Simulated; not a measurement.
# C₂H₈MgN₂: a spread of methods and bases, part 2 of 2

Gaussian basis; the settings change from run to run. The steps go on from the part before.

### 6 rPW86-PBE/x2c-TZVPPall

This run has coordinates scaled by 0.96, a point charge of 0.50 e beside it, D3(BJ) dispersion, relativity set to none, high accuracy.

Input file in.yaml:

```yaml
crystal:
  periodic: [false, false, false]
  atoms:
    - {symbol: C, position_ang: [-1.290969, -1.089097, 0.182335]}
    - {symbol: N, position_ang: [-0.062003, -0.470339, 0.068760]}
    - {symbol: C, position_ang: [0.957530, -1.395038, 0.176480]}
    - {symbol: Mg, position_ang: [0.180380, 1.316111, -0.188410]}
    - {symbol: N, position_ang: [0.421158, 3.090647, -0.443866]}
    - {symbol: H, position_ang: [-1.408718, -1.585825, 1.111379]}
    - {symbol: H, position_ang: [-1.445471, -1.821411, -0.568384]}
    - {symbol: H, position_ang: [-2.081457, -0.399304, 0.102894]}
    - {symbol: H, position_ang: [0.942991, -1.905882, 1.105216]}
    - {symbol: H, position_ang: [1.903167, -0.941463, 0.092595]}
    - {symbol: H, position_ang: [0.906939, -2.141433, -0.574565]}
    - {symbol: H, position_ang: [0.512174, 3.764019, 0.246274]}
    - {symbol: H, position_ang: [0.483864, 3.545702, -1.296502]}
basis:
  gaussian: {orbitals: x2c-TZVPPall, point_charges: [{charge: 0.50, position_ang: [5.888, -0.332, 0.221]}]}
hamiltonian: {xc: {name: rPW86-PBE}, dispersion: d3bj, pseudopotentials: {relativity: none}}
accuracy: high
output: {forces: true}
```

Run with:

```console
$ dft run in.yaml --threads 4 --pin off --events-out ev --progress --plain --max-ram 10444MiB
```

Output (excerpt; [...] marks lines left out):

```text
Functional definition: rPW86-PBE
  name "rPW86-PBE"
  cite "Murray, Lee & Langreth, J. Chem. Theory Comput. 5, 2754 (2009) doi:10.1021/ct900365q"
  cite "Perdew, Burke & Ernzerhof, Phys. Rev. Lett. 77, 3865 (1996) doi:10.1103/PhysRevLett.77.3865"
  parent pbe
[...]
4870 factors; integrals over basis functions are off by at most 2.6e-8 eV
[...]
mean field -10648.04738346 eV, -391.3085238364 hartree, gradient 2.9e-8 eV, S^2 0.000000; 0 other end points of the search recorded, 0 dependent functions left out
[...]
reference -10648.04740057 eV, -391.3085244653 hartree; 23, 23 occupied and 245, 245 virtual orbitals, 4870 factors
WARN: the results are in doubt because the basis set is contracted for relativity, which is off
Total energy: -10648.29470207 eV, -391.3176126278 hartree
Atom 0 at    -1.290969    -1.089097     0.182335 Å, force    -0.990898    -0.227921     0.053598 eV/Å
[...]
Atom 3 at     0.180380     1.316111    -0.188410 Å, force    -0.175517     0.055391    -0.012952 eV/Å
Atom 4 at     0.421158     3.090647    -0.443866 Å, force    -0.002078    -0.844275     0.125672 eV/Å
Atom 5 at    -1.408718    -1.585825     1.111379 Å, force    -0.264955    -0.847269     1.506588 eV/Å
Atom 6 at    -1.445471    -1.821411    -0.568384 Å, force    -0.322695    -1.226055    -1.202184 eV/Å
Atom 7 at    -2.081457    -0.399304     0.102894 Å, force    -1.390931     1.049544    -0.116958 eV/Å
Atom 8 at     0.942991    -1.905882     1.105216 Å, force     0.044378    -0.922064     1.528384 eV/Å
Atom 9 at     1.903167    -0.941463     0.092595 Å, force     1.706446     0.706488    -0.140009 eV/Å
Atom 10 at     0.906939    -2.141433    -0.574565 Å, force    -0.010763    -1.301729    -1.212499 eV/Å
Atom 11 at     0.512174     3.764019     0.246274 Å, force     0.201858     1.605404     1.660027 eV/Å
Atom 12 at     0.483864     3.545702    -1.296502 Å, force     0.136547     1.079091    -2.047681 eV/Å
Dipole moment:    -0.115351     0.145779    -0.024134 e Å
In doubt: the basis set is contracted for relativity, which is off
```

It took 14 s on 4 threads of Intel Xeon 6975P-C, shared host; peak memory 2 GiB.

Largest force 2.319 eV/Å, dipole 0.90 D. The log holds a warning on this run.

### 7 PBEsol/aug-cc-pVTZ

Set apart from the defaults: D4 dispersion.

Input file in.yaml:

```yaml
crystal:
  periodic: [false, false, false]
  atoms:
    - {symbol: C, position_ang: [-1.344760, -1.134476, 0.189932]}
    - {symbol: N, position_ang: [-0.064586, -0.489936, 0.071625]}
    - {symbol: C, position_ang: [0.997427, -1.453164, 0.183834]}
    - {symbol: Mg, position_ang: [0.187896, 1.370949, -0.196260]}
    - {symbol: N, position_ang: [0.438706, 3.219424, -0.462360]}
    - {symbol: H, position_ang: [-1.467415, -1.651901, 1.157686]}
    - {symbol: H, position_ang: [-1.505699, -1.897303, -0.592066]}
    - {symbol: H, position_ang: [-2.168184, -0.415941, 0.107181]}
    - {symbol: H, position_ang: [0.982282, -1.985293, 1.151267]}
    - {symbol: H, position_ang: [1.982466, -0.980691, 0.096454]}
    - {symbol: H, position_ang: [0.944728, -2.230660, -0.598505]}
    - {symbol: H, position_ang: [0.533515, 3.920853, 0.256535]}
    - {symbol: H, position_ang: [0.504025, 3.693440, -1.350523]}
basis:
  gaussian: {orbitals: aug-cc-pVTZ}
hamiltonian: {xc: {name: PBEsol}, dispersion: d4}
output: {forces: true}
```

Launched as before.

Output (excerpt; [...] marks lines left out):

```text
Functional definition: PBEsol
  name "PBEsol"
  cite "Perdew et al., Phys. Rev. Lett. 100, 136406 (2008) doi:10.1103/PhysRevLett.100.136406"
  cite "Perdew, Burke & Ernzerhof, Phys. Rev. Lett. 77, 3865 (1996) doi:10.1103/PhysRevLett.77.3865"
  parent pbesol
[...]
1664 factors; their error is unknown
[...]
mean field -10588.44860602 eV, -389.1183091631 hartree, gradient 9.4e-6 eV, S^2 0.000000; 0 other end points of the search recorded, 0 dependent functions left out
[...]
reference -10588.44869106 eV, -389.1183122883 hartree; 23, 23 occupied and 395, 395 virtual orbitals, 1664 factors
Total energy: -10588.52158405 eV, -389.1209910561 hartree
Atom 0 at    -1.344760    -1.134476     0.189932 Å, force     0.164323     0.142241    -0.023509 eV/Å
Atom 1 at    -0.064586    -0.489936     0.071625 Å, force     0.005773     0.043038    -0.006419 eV/Å
[...]
Atom 3 at     0.187896     1.370949    -0.196260 Å, force    -0.003865    -0.029029     0.004294 eV/Å
Atom 4 at     0.438706     3.219424    -0.462360 Å, force    -0.051378    -0.377607     0.054620 eV/Å
Atom 5 at    -1.467415    -1.651901     1.157686 Å, force    -0.028268    -0.164049     0.289010 eV/Å
Atom 6 at    -1.505699    -1.897303    -0.592066 Å, force    -0.039501    -0.237076    -0.231237 eV/Å
Atom 7 at    -2.168184    -0.415941     0.107181 Å, force    -0.234456     0.192844    -0.021979 eV/Å
Atom 8 at     0.982282    -1.985293     1.151267 Å, force    -0.015158    -0.165845     0.289028 eV/Å
Atom 9 at     1.982466    -0.980691     0.096454 Å, force     0.277309     0.123225    -0.023289 eV/Å
Atom 10 at     0.944728    -2.230660    -0.598505 Å, force    -0.026380    -0.238821    -0.231218 eV/Å
Atom 11 at     0.533515     3.920853     0.256535 Å, force     0.043034     0.317827     0.335452 eV/Å
Atom 12 at     0.504025     3.693440    -1.350523 Å, force     0.029035     0.212285    -0.411986 eV/Å
Dipole moment:     0.014524     0.106355    -0.015342 e Å
```

Wall time 3.5 s (4 threads of Intel Xeon 6975P-C, shared host); peak memory 0.78 GiB.

Largest force 0.464 eV/Å, dipole 0.52 D.

### 8 r2SCAN0/aug-pcseg-2

This run has atoms shaken by 0.15 Å, density fitting with def2-universal-jkfit.

Input file in.yaml:

```yaml
crystal:
  periodic: [false, false, false]
  atoms:
    - {symbol: C, position_ang: [-1.507626, -1.176992, 0.120688]}
    - {symbol: N, position_ang: [0.049704, -0.417467, 0.197283]}
    - {symbol: C, position_ang: [1.096522, -1.389383, 0.052156]}
    - {symbol: Mg, position_ang: [0.102354, 1.343044, -0.170766]}
    - {symbol: N, position_ang: [0.314728, 3.131566, -0.582888]}
    - {symbol: H, position_ang: [-1.555024, -1.563104, 1.240273]}
    - {symbol: H, position_ang: [-1.638374, -1.927568, -0.676981]}
    - {symbol: H, position_ang: [-2.242379, -0.337675, 0.156944]}
    - {symbol: H, position_ang: [1.300471, -2.112890, 1.296755]}
    - {symbol: H, position_ang: [2.101729, -1.156987, 0.304423]}
    - {symbol: H, position_ang: [1.019755, -2.038659, -0.415139]}
    - {symbol: H, position_ang: [0.587695, 4.252530, 0.053253]}
    - {symbol: H, position_ang: [0.592058, 3.736507, -1.440484]}
basis:
  gaussian: {orbitals: aug-pcseg-2, fitting: {mean_field: def2-universal-jkfit}}
hamiltonian: {xc: {name: r2SCAN0}}
output: {forces: true}
```

The command is unchanged.

Output (excerpt; [...] marks lines left out):

```text
Functional definition: r2SCAN0
  name "r2SCAN0"
  cite "Bursch, Neugebauer, Ehlert & Grimme, J. Chem. Phys. 156, 134105 (2022) doi:10.1063/5.0086040"
  cite "Furness, Kaplan, Ning, Perdew & Sun, J. Phys. Chem. Lett. 11, 8208 (2020) doi:10.1021/acs.jpclett.0c02405"
  cite "Furness, Kaplan, Ning, Perdew & Sun, J. Phys. Chem. Lett. 11, 9248 (2020) doi:10.1021/acs.jpclett.0c03077"
  parent r2scan
[...]
560 factors; integrals over basis functions are off by at most 1.3e0 eV
[...]
mean field -10620.12907860 eV, -390.2825450567 hartree, gradient 1.5e-5 eV, S^2 0.000000; 0 other end points of the search recorded, 0 dependent functions left out
[...]
reference -10620.12910196 eV, -390.2825459149 hartree; 23, 23 occupied and 373, 373 virtual orbitals, 560 factors
Total energy: -10620.12910196 eV, -390.2825459149 hartree
[...]
Atom 3 at     0.102354     1.343044    -0.170766 Å, force     0.157159     1.562010    -0.205048 eV/Å
Atom 4 at     0.314728     3.131566    -0.582888 Å, force     2.202695     7.913770     0.087207 eV/Å
Atom 5 at    -1.555024    -1.563104     1.240273 Å, force    -0.033730     0.020599    -2.713374 eV/Å
Atom 6 at    -1.638374    -1.927568    -0.676981 Å, force     0.204414     0.615870     0.584905 eV/Å
Atom 7 at    -2.242379    -0.337675     0.156944 Å, force     0.540971    -0.787898    -0.724478 eV/Å
Atom 8 at     1.300471    -2.112890     1.296755 Å, force    -1.161084     1.043953    -2.417133 eV/Å
Atom 9 at     2.101729    -1.156987     0.304423 Å, force     0.802798     1.510134    -1.039166 eV/Å
Atom 10 at     1.019755    -2.038659    -0.415139 Å, force    -2.512917   -18.434785   -14.328077 eV/Å
Atom 11 at     0.587695     4.252530     0.053253 Å, force    -1.343656    -5.055498    -1.598580 eV/Å
Atom 12 at     0.592058     3.736507    -1.440484 Å, force    -0.893821    -2.395699     1.334213 eV/Å
Dipole moment:    -0.175184     0.137157    -0.181538 e Å
```

It took 4.5 s on 4 threads of Intel Xeon 6975P-C, shared host; peak memory 0.79 GiB.

Largest force 24.862 eV/Å, dipole 1.38 D.

### 9 The runs in one table

```
                 level  charge  multiplicity              geometry  functions  energy (eV)   time
          PBE0/cc-pVTZ      -1             2                shaken        266   -10603.716  4.2 s
         HF/cc-pVTZ-DK       0             1                shaken        266   -10576.094  1.9 s
      PBE0/def2-mTZVPP       0             1               relaxed        140   -10621.802  1.6 s
     LC-wPBE/6-31++G**       0             3                shaken        147   -10619.244  1.8 s
rPW86-PBE/x2c-TZVPPall       0             1  scaled, point charge        268   -10648.295   14 s
    PBEsol/aug-cc-pVTZ       0             1               relaxed        418   -10588.522  3.5 s
   r2SCAN0/aug-pcseg-2       0             1                shaken        396   -10620.129  4.5 s
```

### 10 Outcome

This closing draws on all 2 parts.

```
                                         quantity                         value
                                             runs                             7
                                         quickest       PBE0/def2-mTZVPP, 1.6 s
                                          slowest  rPW86-PBE/x2c-TZVPPall, 14 s
spread of total energies, same state and geometry                       33.3 eV
```

**Reading.** rPW86-PBE/x2c-TZVPPall took 9 times as long as PBE0/def2-mTZVPP. The jobs differ in tasks and options as well as level. The totals spread over 33 eV; they can't be compared across methods or bases. At the PBE0-D4/def2-TZVP geometry and in the same state, the sound runs without point charges leave forces up to 0.46 eV/Å (PBEsol/aug-cc-pVTZ), against 36.1 eV/Å where the atoms were moved.
